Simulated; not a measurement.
**Sc: stress in a strained cell**

Aim: deform Sc (zz strain of +1 %) and compute stress, forces and field gradients with LAPW, PAW and all-electron datasets made for the crystal.

Method: DFT PBEsol, scalar-relativistic.

**1. Starting point**

The structure is cubic, space group Fm-3m (No. 225). Conventional cell: a = 4.541 Å, b = 4.541 Å, c = 4.541 Å, α = 90.00°, β = 90.00°, γ = 90.00°. Sc (site symmetry m-3m) is surrounded by 12 Sc at 3.21 Å.

As a file:

```
CELL_PARAMETERS angstrom
0.00000 2.27050 2.27050
2.27050 0.00000 2.27050
2.27050 2.27050 0.00000
ATOMIC_POSITIONS crystal
Sc 0.00000 0.00000 0.00000
```

**2. After the deformation**

Space group Fm-3m before, I4/mmm after.

**3. All-electron LAPW**

Contents of input.yaml:

```yaml
crystal:
  lattice:
    - [0.0, 2.2705, 2.293205]
    - [2.2705, 0.0, 2.293205]
    - [2.2705, 2.2705, 0.0]
  atoms:
    - { symbol: Sc, position: [0.0, 0.0, 0.0] }
kpoints:
  mp_grid: { grid: [12, 12, 12] }
  band_path:
    path:
      - [0.0, 0.0, 0.0]
      - [0.0, 0.5, 0.5]
      - [0.25, 0.75, 0.5]
      - [0.0, 0.5, 0.0]
      - [0.0, 0.0, 0.0]
      - [0.5, 0.5, 0.0]
      - [0.3725370062, 0.6274629938, 0.0]
      - [-0.3725370062, 0.3725370062, 0.0]
      - [0.0, 0.0, 0.0]
    npoints: 5
scf:
  occupations: { method: fermi_dirac, width: 0.03 }
hamiltonian:
  xc: pbesol
  pseudopotentials: { kind: all_electron, lapw: { basis_error: 0.00025 } }
output:
  forces: true
  stress: true
  eigenvalues: true
```

On the command line:

```console
dft run input.yaml --threads 1 --pin off --max-ram 3072MiB --backend cpu --events-out ev --progress --plain --runs-dir out
```

Output (excerpt; [...] marks lines left out):

```text
LAPW: plane waves up to 7.242 Å⁻¹, error target 2.5e-4 eV per atom; small_component_spin mean_spin; Sc in spheres of 1.605 Å, 11 of its electrons in bands, Dirac shells []
[...]
Pseudopotentials: kind: all_electron
Pseudopotential: Sc, LAPW, valence charge 11, Koelling and Harmon's equation, gaussian nucleus
Functional definition: PBEsol
[...]
Crystal: 1 atoms, lattice volume = 23.644 Å³
Basis set: ecut = 199.80455545952236 eV, 169 PW (Γ), exchange–correlation at level 2
Bands: 10, of which v1, the nominal top of the filled ones, is band 6 counted from 1 (5 counted from 0)
Symmetry: 16 space group operations
Space group: I4/mmm (ITA 139), of the structure as read, at distance tolerance 2.9e-5 Å
k-points: 163 of 1728
[...]
SCF iter   1: F=—  HF=-20771.128022 eV  |F-HF|=—  |Δ(HF+E_count)|=         —  Δρ=1.05e-2  dr2=2.51e-2  ethr=2.26e-4  ⟨swp⟩=3.0  Hψ=12334  notcnv=0
[...]
SCF iter   5: F=-20771.081033 eV  HF=-20771.081033 eV  |F-HF|=6.07e-8  |Δ(HF+E_count)|=   6.77e-7  Δρ=1.13e-5  dr2=2.54e-8  ethr=2.63e-8  ⟨swp⟩=2.0  Hψ=4684  notcnv=0
[...]
NSCF: frozen V_eff on 41 k-points
SCF converged after 5 iterations
Free energy (F): -20771.081033 eV
[...]
E sigma→0 (E₀):  -20771.078565 eV
Entropy (-TS):   -0.004936 eV (-4.936 meV/atom)
Fermi energy:    10.016695 eV
[...]
--- Forces (eV/Å), atoms counted from 1 ---
  atom   1  Sc    -0.00000000     0.00000000    -0.00000000
[...]
--- Stress (GPa, compression-positive) ---
        0.037991       0.000000       0.000000
        0.000000       0.037991       0.000000
        0.000000       0.000000      -0.297954
  P = ⅓ Tr σ = -0.0740 GPa (-0.740 kbar)
--- Band table (eV; the first three rows and the last of 163) ---
  k-point 0: bands = ["-39.1002", "-17.5745", "-17.5740", "-17.5740", "4.7485", "11.6064", "11.6738", "11.6738", "13.0716", "13.1518"]
[...]
```

Wall time 7 s (1 thread of Intel Xeon 6975P-C (Granite Rapids), shared host); peak memory 0.32 GiB.

Result: pressure -0.07 GPa; no gap.

**4. PAW with frozen cores**

Contents of input.yaml:

```yaml
crystal:
  lattice:
    - [0.0, 2.2705, 2.293205]
    - [2.2705, 0.0, 2.293205]
    - [2.2705, 2.2705, 0.0]
  atoms:
    - { symbol: Sc, position: [0.0, 0.0, 0.0] }
kpoints:
  mp_grid: { grid: [12, 12, 12] }
scf:
  occupations: { method: fermi_dirac, width: 0.03 }
hamiltonian:
  xc: pbesol
  pseudopotentials: { kind: paw }
output:
  forces: true
  stress: true
  eigenvalues: true
  efg: { contact_densities: true }
```

On the command line:

```console
dft run input.yaml --threads 1 --pin off --max-ram 3072MiB --backend cpu --events-out ev --progress --plain --runs-dir out
```

Output (excerpt; [...] marks lines left out):

```text
[...]
Pseudopotentials: kind: paw
Pseudopotential: Sc, paw, valence charge 11, recommended cutoff 420 eV (normal)
[... 1 set-up line as earlier in the session ...]
[...]
Crystal: 1 atoms, lattice volume = 23.644 Å³
Basis set: ecut = 420 eV, 459 PW (Γ), exchange–correlation on 48×48×48 points (8 copies of the dense FFT grid, shifted against one another)
Bands: 10, of which v1, the nominal top of the filled ones, is band 6 counted from 1 (5 counted from 0)
[... 2 set-up lines as earlier in the session ...]
k-points: 163 of 1728
[...]
SCF iter   1: F=—  HF=-2111.326587 eV  |F-HF|=—  |Δ(HF+E_count)|=         —  Δρ=3.63e-3  dr2=2.44e-3  ethr=1.77e-3  ⟨swp⟩=4.4  Hψ=8478  notcnv=0
[...]
SCF iter   6: F=-2111.325329 eV  HF=-2111.325329 eV  |F-HF|=1.36e-12  |Δ(HF+E_count)|=   1.49e-9  Δρ=4.03e-7  dr2=1.27e-11  ethr=4.46e-11  ⟨swp⟩=2.2  Hψ=4931  notcnv=0
[...]
SCF converged after 6 iterations
Free energy (F): -2111.325329 eV
[...]
E sigma→0 (E₀):  -2111.322870 eV
Entropy (-TS):   -0.004919 eV (-4.919 meV/atom)
Fermi energy:    9.692328 eV
[...]
--- Forces (eV/Å), atoms counted from 1 ---
  atom   1  Sc    -0.00000000     0.00000000    -0.00000000
[...]
--- Stress (GPa, compression-positive) ---
        0.038014       0.000000       0.000000
        0.000000       0.038014       0.000000
        0.000000       0.000000      -0.298371
  P = ⅓ Tr σ = -0.0741 GPa (-0.741 kbar)
--- PAW observables at the nuclei: V_zz in 10²¹ V/m², potentials from the cell's mean, atoms counted from 1 ---
  atom   1  Sc V_zz =    -0.042190   η = 0.0000   by run symmetry: allowed
            electrostatic potential = -2368.826159 V   contact ρ = 48433.223344 e/Å³
--- Band table (eV; the first three rows and the last of 163) ---
  k-point 0: bands = ["-39.4231", "-17.8992", "-17.8987", "-17.8987", "4.4239", "11.2829", "11.3502", "11.3502", "12.7485", "12.8287"]
[...]
```

Wall time 1.9 s (1 thread of Intel Xeon 6975P-C (Granite Rapids), shared host); peak memory 0.37 GiB.

Result: pressure -0.07 GPa; no gap; Vzz Sc -0.04 (η = 0.00) (10²¹ V/m²).

**5. All-electron PAW on datasets made for the crystal**

input.yaml, as its differences from that of step 4:

```diff
@@ -13,3 +13,3 @@
   xc: pbesol
-  pseudopotentials: { kind: paw }
+  pseudopotentials: { kind: all_electron, datasets: crystal }
 output:
```

On the command line:

```console
dft run input.yaml --threads 1 --pin off --max-ram 3072MiB --backend cpu --events-out ev --progress --plain --runs-dir out
```

Output (excerpt; [...] marks lines left out):

```text
[...]
band count auto-derived: 11 (N_el = 11.0; filled up to band 6; 10 by the electrons, moments and atoms)
[...]
[... 1 set-up line as earlier in the session ...]
Pseudopotential: Sc, paw, valence charge 11, recommended cutoff 220 eV (normal), Koelling and Harmon's equation, gaussian nucleus
[... 1 set-up line as earlier in the session ...]
[...]
Crystal: 1 atoms, lattice volume = 23.644 Å³
Basis set: ecut = 220 eV, 169 PW (Γ), exchange–correlation on 32×32×32 points (8 copies of the dense FFT grid, shifted against one another)
Bands: 11, of which v1, the nominal top of the filled ones, is band 6 counted from 1 (5 counted from 0)
[... 2 set-up lines as earlier in the session ...]
k-points: 163 of 1728
[...]
In the spheres:  the bands' charges fall short by 4.0e-7 e at most (sound up to 1e-3)
Fermi energy:    10.016603 eV
[...]
  The terms above E_closure are by the made datasets' own strengths, without shells solved beside the bands.
--- Forces (eV/Å), atoms counted from 1 ---
  atom   1  Sc    -0.00000000     0.00000000     0.00000000
[...]
--- Stress (GPa, compression-positive) ---
        0.037206       0.000000       0.000000
        0.000000       0.037206       0.000000
        0.000000       0.000000      -0.298674
  P = ⅓ Tr σ = -0.0748 GPa (-0.748 kbar)
--- PAW observables at the nuclei: V_zz in 10²¹ V/m², potentials from the cell's mean, atoms counted from 1 ---
  atom   1  Sc V_zz =    -0.043395   η = 0.0000   by run symmetry: allowed
            electrostatic potential = -2367.432607 V   contact ρ = 48478.602208 e/Å³
--- Band table (eV; the first three rows and the last of 163) ---
  k-point 0: bands = ["-39.1006", "-17.5748", "-17.5744", "-17.5744", "4.7485", "11.6062", "11.6736", "11.6736", "13.0714"]
[...]
```

Run time: 3.8 s. Hardware: 1 thread of Intel Xeon 6975P-C (Granite Rapids), shared host; peak memory 0.36 GiB.

Read from it: pressure -0.07 GPa; no gap; Vzz Sc -0.04 (η = 0.00) (10²¹ V/m²).

**6. Side by side**

Stress (GPa, compression positive):

| method | xx | yy | zz | yz | xz | xy |
| --- | --- | --- | --- | --- | --- | --- |
| LAPW | 0.04 | 0.04 | -0.30 | 0.00 | 0.00 | 0.00 |
| PAW | 0.04 | 0.04 | -0.30 | 0.00 | 0.00 | 0.00 |
| crystal datasets | 0.04 | 0.04 | -0.30 | 0.00 | 0.00 | 0.00 |

```
          method  pressure (GPa)  Vzz Sc (10²¹ V/m²)  SCF cycles, all passes
            LAPW           -0.07                   –                       5
             PAW           -0.07               -0.04                       6
crystal datasets           -0.07               -0.04                       7
```

**7. What came out**

| quantity | value |
| --- | --- |
| pressure | LAPW -0.07, PAW -0.07, crystal datasets -0.07 GPa |
| largest shear or deviatoric stress (LAPW) | 0.22 GPa |

The largest part of the stress beyond the pressure is 0.22 GPa in size, in the zz component. No run of the undeformed cell stands beside it, so the pressure holds what the given cell had before the change. PAW: stress within 0.01 GPa of LAPW. Crystal datasets: stress within 0.01 GPa of LAPW.
